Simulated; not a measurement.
# Rb: energies, forces and stress near the listed structure, part 2 of 2

Aim: see how energy, forces, stress and gap of Rb answer to random distortions, further strains and shifts, swapped elements, distortions that keep the symmetry, other functionals. Nothing is relaxed unless a step says so.

DFT PBEsol, scalar-relativistic, plane waves, PAW.

## Step 7: Checking the result

This run ends as converged. Convergence says nothing about whether the input makes sense.

The suspect setting: scf.occupations.width is 2.0. A smearing of this width stands for electrons at many thousands of kelvin; it empties bonding states and fills antibonding ones.

To undo it: set scf.occupations.width to 0.1.

```
    run     ending         energy change  pressure (GPa)  gap (eV)  force (eV/Å)  cycles  time
 step 5  converged                     0            -0.4      0.00          0.01       6  29 s
altered  converged  -90.3 meV/atom (σ→0)             0.0      0.00          0.01       6  45 s
```

Changing the smearing moves the energy by -90.3 meV/atom (σ→0 values), and the pressure goes from -0.4 to 0.0 GPa. Cost: 45 s against 29 s.

## Step 8: Another functional, on a distorted cell: r2SCAN

What differs from the listed cell: strain xx, yy, zz, yz, xz, xy = -4.1, -5.3, -1.7, +0.0, +0.0, +0.0 %; atoms moved by 0.03 Å root mean square, at most 0.03 Å.

Input file input.yaml:

```yaml
crystal:
  lattice:
    - [2.4351009221, -4.2077710112, 0.0]
    - [2.4351009221, 4.2077710112, 0.0]
    - [0.0, 0.0, 8.3047246725]
  atoms:
    - { symbol: Rb, position: [0.8430860515, 0.1569139485, 0.75] }
    - { symbol: Rb, position: [0.1569139485, 0.8430860515, 0.25] }
basis:
  ecutwfc: 500
kpoints:
  mp_grid: { grid: [10, 10, 6] }
hamiltonian:
  xc: r2scan
scf:
  occupations: { method: gaussian, width: 0.1 }
output:
  forces: true
  stress: true
  eigenvalues: true
```

The run is started by

```bash
> dft run input.yaml --threads 1 --pin off --max-ram 1331MiB --backend cpu --events-out ev --progress --plain --runs-dir out
```

Output, shortened:

```text
Warning: RAYON_NUM_THREADS=1 ignored (pool sized by the plan → 1); use --threads N
[...]
Pseudopotentials: kind: paw
Pseudopotential: Rb, paw, valence charge 9, recommended cutoff 500 eV (meta_gga), Rb.paw
Functional definition: r2SCAN
[...]
Crystal: 2 atoms, lattice volume = 170.186 Å³
Basis set: ecut = 500 eV, 4321 PW (Γ), exchange–correlation on 144×144×256 points (64 copies of the dense FFT grid, shifted against one another)
Bands: 13, of which v1, the nominal top of the filled ones, is band 9 counted from 1 (8 counted from 0)
Symmetry: 8 space group operations
Space group: Cmcm (ITA 63), of the structure as read, at distance tolerance 5.5e-5 Å
k-points: 124 of 600
[...]
SCF iter   1: F=—  HF=-6555.959894 eV  |F-HF|=—  |Δ(HF+E_count)|=         —  Δρ=2.37e-3  dr2=4.18e-3  dr2_τ=1.12e-3  ethr=1.77e-3  ⟨swp⟩=7.5  Hψ=11025  notcnv=0
[...]
SCF iter   8: F=-6555.970495 eV  HF=-6555.970495 eV  |F-HF|=1.05e-9  |Δ(HF+E_count)|=   3.01e-8  Δρ=2.40e-6  dr2=6.57e-9  dr2_τ=1.74e-9  ethr=5.56e-10  ⟨swp⟩=6.5  Hψ=8696  notcnv=0
[...]
SCF converged after 8 iterations
Free energy (F): -6555.970495 eV
[...]
E sigma→0 (E₀):  -6555.966133 eV
Entropy (-TS):   -0.008725 eV (-4.363 meV/atom)
Fermi energy:    2.289667 eV
[...]
--- Forces (eV/Å), atoms counted from 1 ---
  atom   1  Rb     0.00000000     0.00878698     0.00000000
  atom   2  Rb     0.00000000    -0.00878698    -0.00000000
[...]
--- Stress (GPa, compression-positive) ---
        0.417880      -0.000000       0.000000
       -0.000000       0.489868       0.000000
        0.000000       0.000000       0.214475
  P = ⅓ Tr σ = 0.3741 GPa (3.741 kbar)
--- Band table (eV; the first three rows and the last of 124) ---
  k-point 0: bands = ["-27.7820", "-27.7773", "-11.3619", "-11.2648", "-11.2595", "-11.2506", "-11.2500", "-11.2498", "0.1056", "2.4324", "2.7571", "6.0636", "6.2739"]
[...]
```

Wall time 51 s (1 thread of an x86-64 CPU, shared host); peak memory 0.87 GiB.

## Step 9: Substitution of an element, cell strained: Rb → Na, first probe

The change: Na takes all sites of Rb, and lengths are scaled by 0.853 as a first guess of the size; strain xx, yy, zz, yz, xz, xy = +2.0, +2.0, +2.0, +0.0, +0.0, +0.0 %.

Input file input.yaml:

```yaml
crystal:
  lattice:
    - [2.2072483316, -3.8652156304, 0.0]
    - [2.2072483316, 3.8652156304, 0.0]
    - [0.0, 0.0, 7.3465505053]
  atoms:
    - { symbol: Na, position: [0.83971126, 0.16028874, 0.75] }
    - { symbol: Na, position: [0.16028874, 0.83971126, 0.25] }
basis:
  ecutwfc: 420
kpoints:
  mp_grid: { grid: [6, 6, 4] }
hamiltonian:
  xc: pbesol
scf:
  occupations: { method: gaussian, width: 0.1 }
output:
  forces: true
  stress: true
  eigenvalues: true
```

The run is started by

```bash
> dft run input.yaml --threads 1 --pin off --max-ram 1331MiB --backend cpu --events-out ev --progress --plain --runs-dir out
```

Output, shortened:

```text
[...]
SCF converged after 6 iterations
Free energy (F): -2951.348795 eV
[...]
E sigma→0 (E₀):  -2951.347266 eV
Entropy (-TS):   -0.003057 eV (-1.528 meV/atom)
Fermi energy:    -0.028225 eV
[...]
--- Forces (eV/Å), atoms counted from 1 ---
  atom   1  Na     0.00000000     0.00374367     0.00000000
  atom   2  Na     0.00000000    -0.00374367     0.00000000
[...]
--- Stress (GPa, compression-positive) ---
       -1.423641       0.000000       0.000000
        0.000000      -1.451911       0.000000
        0.000000       0.000000      -1.874432
  P = ⅓ Tr σ = -1.5833 GPa (-15.833 kbar)
--- Band table (eV; the first three rows and the last of 39) ---
  k-point 0: bands = ["-53.2425", "-53.2424", "-25.3195", "-25.3159", "-25.3158", "-25.3153", "-25.3153", "-25.3152", "-2.3135", "0.4575", "0.5116", "7.2743", "7.4026"]
[...]
```

It took 5.2 s on 1 thread of an x86-64 CPU, shared host; peak memory 0.38 GiB.

## Step 10: One element swapped, cell strained: Rb → Na

input.yaml: that of step 9 with these lines changed.

```diff
@@ -11,3 +11,3 @@
 kpoints:
-  mp_grid: { grid: [6, 6, 4] }
+  mp_grid: { grid: [12, 12, 6] }
 hamiltonian:
@@ -20 +20,2 @@
   eigenvalues: true
+  populations: true
```

The run is started by

```bash
> dft run input.yaml --threads 1 --pin off --max-ram 1331MiB --backend cpu --events-out ev --progress --plain --runs-dir out
```

Output, shortened:

```text
Warning: RAYON_NUM_THREADS=1 ignored (pool sized by the plan → 1); use --threads N
[...]
[... 3 set-up lines as earlier in the session ...]
[...]
Crystal: 2 atoms, lattice volume = 125.354 Å³
Basis set: ecut = 420 eV, 2491 PW (Γ), exchange–correlation on 60×60×100 points (8 copies of the dense FFT grid, shifted against one another)
Bands: 13, of which v1, the nominal top of the filled ones, is band 9 counted from 1 (8 counted from 0)
[... 2 set-up lines as earlier in the session ...]
k-points: 172 of 864
[...]
SCF iter   1: F=—  HF=-2951.350729 eV  |F-HF|=—  |Δ(HF+E_count)|=         —  Δρ=9.06e-4  dr2=3.36e-4  ethr=1.77e-3  ⟨swp⟩=4.2  Hψ=10823  notcnv=0
[...]
SCF iter   7: F=-2951.349816 eV  HF=-2951.349816 eV  |F-HF|=2.21e-10  |Δ(HF+E_count)|=   1.71e-7  Δρ=7.30e-7  dr2=1.03e-9  ethr=5.56e-10  ⟨swp⟩=4.5  Hψ=7816  notcnv=0
[...]
SCF converged after 7 iterations
Free energy (F): -2951.349816 eV
[...]
E sigma→0 (E₀):  -2951.346609 eV
Entropy (-TS):   -0.006413 eV (-3.207 meV/atom)
Fermi energy:    -0.026305 eV
[...]
--- Forces (eV/Å), atoms counted from 1 ---
  atom   1  Na     0.00000000     0.00376477     0.00000000
  atom   2  Na     0.00000000    -0.00376477     0.00000000
[...]
--- Stress (GPa, compression-positive) ---
       -1.567888       0.000000       0.000000
        0.000000      -1.566906       0.000000
        0.000000       0.000000      -1.609722
  P = ⅓ Tr σ = -1.5815 GPa (-15.815 kbar)
--- Band table (eV; the first three rows and the last of 172) ---
  k-point 0: bands = ["-53.2429", "-53.2428", "-25.3196", "-25.3164", "-25.3163", "-25.3158", "-25.3157", "-25.3154", "-2.3135", "0.4575", "0.5116", "7.2744", "7.4026"]
[...]
--- Löwdin populations: 2 sites ---
  site symbol       q [e]
     0     Na      8.9566
     1     Na      8.9566
  spilling = 0.004821 (of n_electrons = 18.000000)
```

Run time: 26 s. Hardware: 1 thread of an x86-64 CPU, shared host; peak memory 0.52 GiB.

Per atom:

```
atom  Löwdin electrons
 Na1              8.96
 Na2              8.96
```

## Step 11: A distortion that keeps the symmetry

The change: strain xx, yy, zz, yz, xz, xy = +1.0, -1.8, -2.2, +0.0, +0.0, +0.0 %; atoms moved by 0.06 Å root mean square, at most 0.06 Å.

Input file input.yaml:

```yaml
crystal:
  lattice:
    - [2.5631265326, -4.3636473058, 0.0]
    - [2.5631265326, 4.3636473058, 0.0]
    - [0.0, 0.0, 8.2613864181]
  atoms:
    - { symbol: Rb, position: [0.8329616769, 0.1670383231, 0.75] }
    - { symbol: Rb, position: [0.1670383231, 0.8329616769, 0.25] }
basis:
  ecutwfc: 420
kpoints:
  mp_grid: { grid: [10, 10, 6] }
hamiltonian:
  xc: pbesol
scf:
  occupations: { method: gaussian, width: 0.1 }
output:
  forces: true
  stress: true
  eigenvalues: true
  populations: true
```

The run is started by

```bash
> dft run input.yaml --threads 1 --pin off --max-ram 1331MiB --backend cpu --events-out ev --progress --plain --runs-dir out
```

Output, shortened:

```text
Warning: RAYON_NUM_THREADS=1 ignored (pool sized by the plan → 1); use --threads N
[...]
[... 3 set-up lines as earlier in the session ...]
[...]
Crystal: 2 atoms, lattice volume = 184.800 Å³
Basis set: ecut = 420 eV, 3653 PW (Γ), exchange–correlation on 72×72×120 points (8 copies of the dense FFT grid, shifted against one another)
Bands: 13, of which v1, the nominal top of the filled ones, is band 9 counted from 1 (8 counted from 0)
[... 1 set-up line as earlier in the session ...]
Space group: Cmcm (ITA 63), of the structure as read, at distance tolerance 5.7e-5 Å
k-points: 124 of 600
[...]
SCF iter   1: F=—  HF=-6433.984920 eV  |F-HF|=—  |Δ(HF+E_count)|=         —  Δρ=6.15e-4  dr2=3.79e-4  ethr=1.77e-3  ⟨swp⟩=7.3  Hψ=10642  notcnv=0
[...]
SCF iter   6: F=-6433.985747 eV  HF=-6433.985747 eV  |F-HF|=7.67e-9  |Δ(HF+E_count)|=   1.55e-7  Δρ=1.99e-6  dr2=9.65e-9  ethr=5.56e-10  ⟨swp⟩=7.0  Hψ=9601  notcnv=0
[...]
SCF converged after 6 iterations
Free energy (F): -6433.985747 eV
[...]
E sigma→0 (E₀):  -6433.981336 eV
Entropy (-TS):   -0.008822 eV (-4.411 meV/atom)
Fermi energy:    1.795833 eV
[...]
--- Forces (eV/Å), atoms counted from 1 ---
  atom   1  Rb     0.00000000     0.00288519     0.00000000
  atom   2  Rb     0.00000000    -0.00288519     0.00000000
[...]
--- Stress (GPa, compression-positive) ---
       -0.178766       0.000000       0.000000
        0.000000      -0.137479       0.000000
        0.000000       0.000000      -0.185197
  P = ⅓ Tr σ = -0.1671 GPa (-1.671 kbar)
--- Band table (eV; the first three rows and the last of 124) ---
  k-point 0: bands = ["-27.0444", "-27.0408", "-11.1820", "-11.1051", "-11.1040", "-11.0922", "-11.0912", "-11.0908", "-0.1418", "1.9567", "2.4746", "5.2035", "5.3360"]
[...]
--- Löwdin populations: 2 sites ---
  site symbol       q [e]
     0     Rb      8.9730
     1     Rb      8.9730
  spilling = 0.003004 (of n_electrons = 18.000000)
```

It took 29 s on 1 thread of an x86-64 CPU, shared host; peak memory 0.56 GiB.

Per atom:

```
atom  Löwdin electrons
 Rb1              8.97
 Rb2              8.97
```

## Step 12: All points side by side

This closing draws on all 2 parts.

| step | case | energy (meV/atom) | pressure (GPa) | largest force (eV/Å) | gap on the mesh (eV) |
| --- | --- | --- | --- | --- | --- |
| 2 | a distortion of lower symmetry | +0.0 | -0.2 | 0.02 | 0.00 |
| 4 | substitution of an element, cell strained: Rb → Na | n/a | -1.6 | 0.01 | 0.00 |
| 5 | a random distortion, cell strained | +24.2* | -0.4 | 0.01 | 0.00 |
| 8 | another functional, on a distorted cell: r2SCAN | n/a | 0.4 | 0.01 | 0.00 |
| 10 | one element swapped, cell strained: Rb → Na | n/a | -1.6 | 0.00 | 0.00 |
| 11 | a distortion that keeps the symmetry | -8.8* | -0.2 | 0.00 | 0.00 |

Energies are counted from step 2, with the smearing taken to zero; a star marks another k mesh, which can shift energies by itself, so starred rows don't rank against the others. Other atoms or functionals have another zero of energy (n/a). A gap of 0.00 means none on the mesh at this level.

**Reading.** The distorted cells of the listed formula and level show no gap on the mesh.
